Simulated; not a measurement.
**Molecular dynamics of Na$_{3}$N$_{4}$O$_{8}$, charge -1**

The input (input.yaml):

```yaml
crystal:
  lattice:
    - [7.1, 0.0, 0.0]
    - [0.0, 5.37, 0.0]
    - [0.0, 0.0, 5.56]
  atoms:
    - { symbol: Na, position: [-0.0042998, 0.09170196, 0.60055907] }
    - { symbol: "N", position: [0.06295354, 0.09980711, 0.11668515] }
    - { symbol: O, position: [0.04106818, 0.26645198, -0.03575123] }
    - { symbol: O, position: [0.02919594, 0.87373063, 0.02904089] }
    - { symbol: "N", position: [0.47800187, 0.0446179, -0.11278927] }
    - { symbol: O, position: [0.46097385, 0.26039853, -0.02422416] }
    - { symbol: O, position: [0.55517027, 0.8842986, 0.0372869] }
    - { symbol: Na, position: [0.27894292, 0.66629436, 0.1428522] }
    - { symbol: "N", position: [0.2651238, 0.62808555, 0.64411665] }
    - { symbol: O, position: [0.22855033, 0.76796141, 0.4729309] }
    - { symbol: O, position: [0.26093578, 0.37685339, 0.58129436] }
    - { symbol: Na, position: [0.77233739, 0.61359182, 0.03378332] }
    - { symbol: "N", position: [0.7960857, 0.59317337, 0.59320721] }
    - { symbol: O, position: [0.77243968, 0.77815292, 0.47537132] }
    - { symbol: O, position: [0.7781358, 0.38418242, 0.48723691] }
total_charge: -1
basis:
  ecutwfc: 250.0
kpoints:
  mp_grid: { grid: [2, 2, 2] }
hamiltonian:
  xc: pbesol
scf:
  occupations: { method: fermi_dirac, width: 0.05 }
  lower_state_search: "off"
  max_iter: 84
md:
  timestep: 1.5
  n_steps: 200
  ensemble: nve
  temperature: 1560.0
  initial_velocities: maxwell_boltzmann
  seed: 360268
```

Run as:

```bash
$ dft run input.yaml --threads 1 --pin off --max-ram 3072MiB --backend cpu --events-out ev --progress --plain --runs-dir out
```

It goes on from the last frame of an earlier run, with new velocities.

Output, in part (step lines):

```
md step     0: t =     0.00 fs  T =  1560.0 K  F+E_penalty+E_count = -10393.99054564 eV  E_kin = 2.823038 eV  conserved = -10391.16750726 eV  (13 SCF iters)
md step     1: t =     1.50 fs  T =  1463.3 K  F+E_penalty+E_count = -10393.81176524 eV  E_kin = 2.648049 eV  conserved = -10391.16371621 eV  (11 SCF iters)
md step     2: t =     3.00 fs  T =  1357.9 K  F+E_penalty+E_count = -10393.61807739 eV  E_kin = 2.457325 eV  conserved = -10391.16075286 eV  (11 SCF iters)
md step     3: t =     4.50 fs  T =  1268.7 K  F+E_penalty+E_count = -10393.45523761 eV  E_kin = 2.295961 eV  conserved = -10391.15927707 eV  (11 SCF iters)
md step     4: t =     6.00 fs  T =  1208.9 K  F+E_penalty+E_count = -10393.34700388 eV  E_kin = 2.187651 eV  conserved = -10391.15935296 eV  (11 SCF iters)
md step     5: t =     7.50 fs  T =  1178.3 K  F+E_penalty+E_count = -10393.29317222 eV  E_kin = 2.132237 eV  conserved = -10391.16093516 eV  (8 SCF iters)
md step     6: t =     9.00 fs  T =  1164.7 K  F+E_penalty+E_count = -10393.27138529 eV  E_kin = 2.107706 eV  conserved = -10391.16367938 eV  (6 SCF iters)
md step     7: t =    10.50 fs  T =  1149.5 K  F+E_penalty+E_count = -10393.24583961 eV  E_kin = 2.080146 eV  conserved = -10391.16569374 eV  (6 SCF iters)
[... lines left out ...]
md step   200: t =   300.00 fs  T =  1360.2 K  F+E_penalty+E_count = -10393.62828713 eV  E_kin = 2.461473 eV  conserved = -10391.16681419 eV  (11 SCF iters)
```

The steps, from the saved trajectory:

| time (fs) | T (K) | potential energy less start (eV) | conserved less start (meV/atom) |
| --- | --- | --- | --- |
| 0.0 | 1560 | 0.000 | 0.00 |
| 9.0 | 1165 | 0.719 | 0.26 |
| 18.0 | 1431 | 0.227 | -0.38 |
| 27.0 | 1089 | 0.863 | 0.73 |
| 36.0 | 1429 | 0.238 | 0.05 |
| 45.0 | 1079 | 0.883 | 0.87 |
| 54.0 | 1180 | 0.692 | 0.34 |
| 63.0 | 1270 | 0.529 | 0.21 |
| 72.0 | 1372 | 0.333 | -0.46 |
| 81.0 | 1193 | 0.665 | 0.03 |
| 90.0 | 1184 | 0.682 | 0.07 |
| 99.0 | 1393 | 0.300 | -0.18 |
| 108.0 | 1094 | 0.849 | 0.37 |
| 117.0 | 1102 | 0.836 | 0.48 |
| 126.0 | 1021 | 0.989 | 0.92 |
| 135.0 | 1250 | 0.560 | -0.03 |
| 144.0 | 912 | 1.184 | 0.72 |
| 153.0 | 1457 | 0.182 | -0.31 |
| 162.0 | 1361 | 0.355 | -0.30 |
| 171.0 | 1103 | 0.835 | 0.54 |
| 180.0 | 1232 | 0.594 | 0.01 |
| 189.0 | 1103 | 0.834 | 0.44 |
| 198.0 | 1076 | 0.880 | 0.32 |
| 207.0 | 972 | 1.069 | 0.31 |
| 216.0 | 1052 | 0.923 | 0.25 |
| 225.0 | 732 | 1.508 | 0.60 |
| 234.0 | 1243 | 0.570 | -0.24 |
| 243.0 | 996 | 1.027 | 0.48 |
| 252.0 | 1235 | 0.590 | 0.14 |
| 261.0 | 1214 | 0.633 | 0.50 |
| 270.0 | 1217 | 0.626 | 0.36 |
| 279.0 | 1383 | 0.318 | -0.14 |
| 288.0 | 1109 | 0.821 | 0.28 |
| 297.0 | 1424 | 0.244 | -0.15 |

The run went to its last step. The conserved energy stayed within 0.98 meV per atom of its start (net change 0.046 meV per atom), so the integration is sound. A run of 0.3 ps of so small a system gives no equilibrium averages. The plane-wave cutoff is below what these datasets need, so energies and pressures aren't converged. Limits of this set-up: coarse k mesh, charged cell in a uniform background, uncorrected.

Mean squared displacements from the first frame to the last, about the centre of mass: Na 0.39 Å², N 0.55 Å², O 0.34 Å².

Last frame:

```xyz
15
Lattice="7.1000 0.0000 0.0000 0.0000 5.3700 0.0000 0.0000 0.0000 5.5600" Properties=species:S:1:pos:R:3
Na 0.076 0.445 3.382
N 0.482 0.129 0.639
O 0.257 1.259 0.314
O 0.002 4.552 0.016
N 4.210 0.638 0.144
O 4.009 1.863 -0.214
O 4.054 5.079 -0.783
Na 1.756 2.970 0.260
N 1.381 2.985 3.610
O 1.537 3.951 2.823
O 1.620 1.846 3.237
Na 5.070 3.593 0.619
N 5.994 3.318 3.023
O 5.628 4.459 2.735
O 5.247 2.394 2.757
```

Time of the run: 8.6 min on 1 thread of Arm Neoverse V1, with other jobs on the host, peak memory 0.41 GiB.
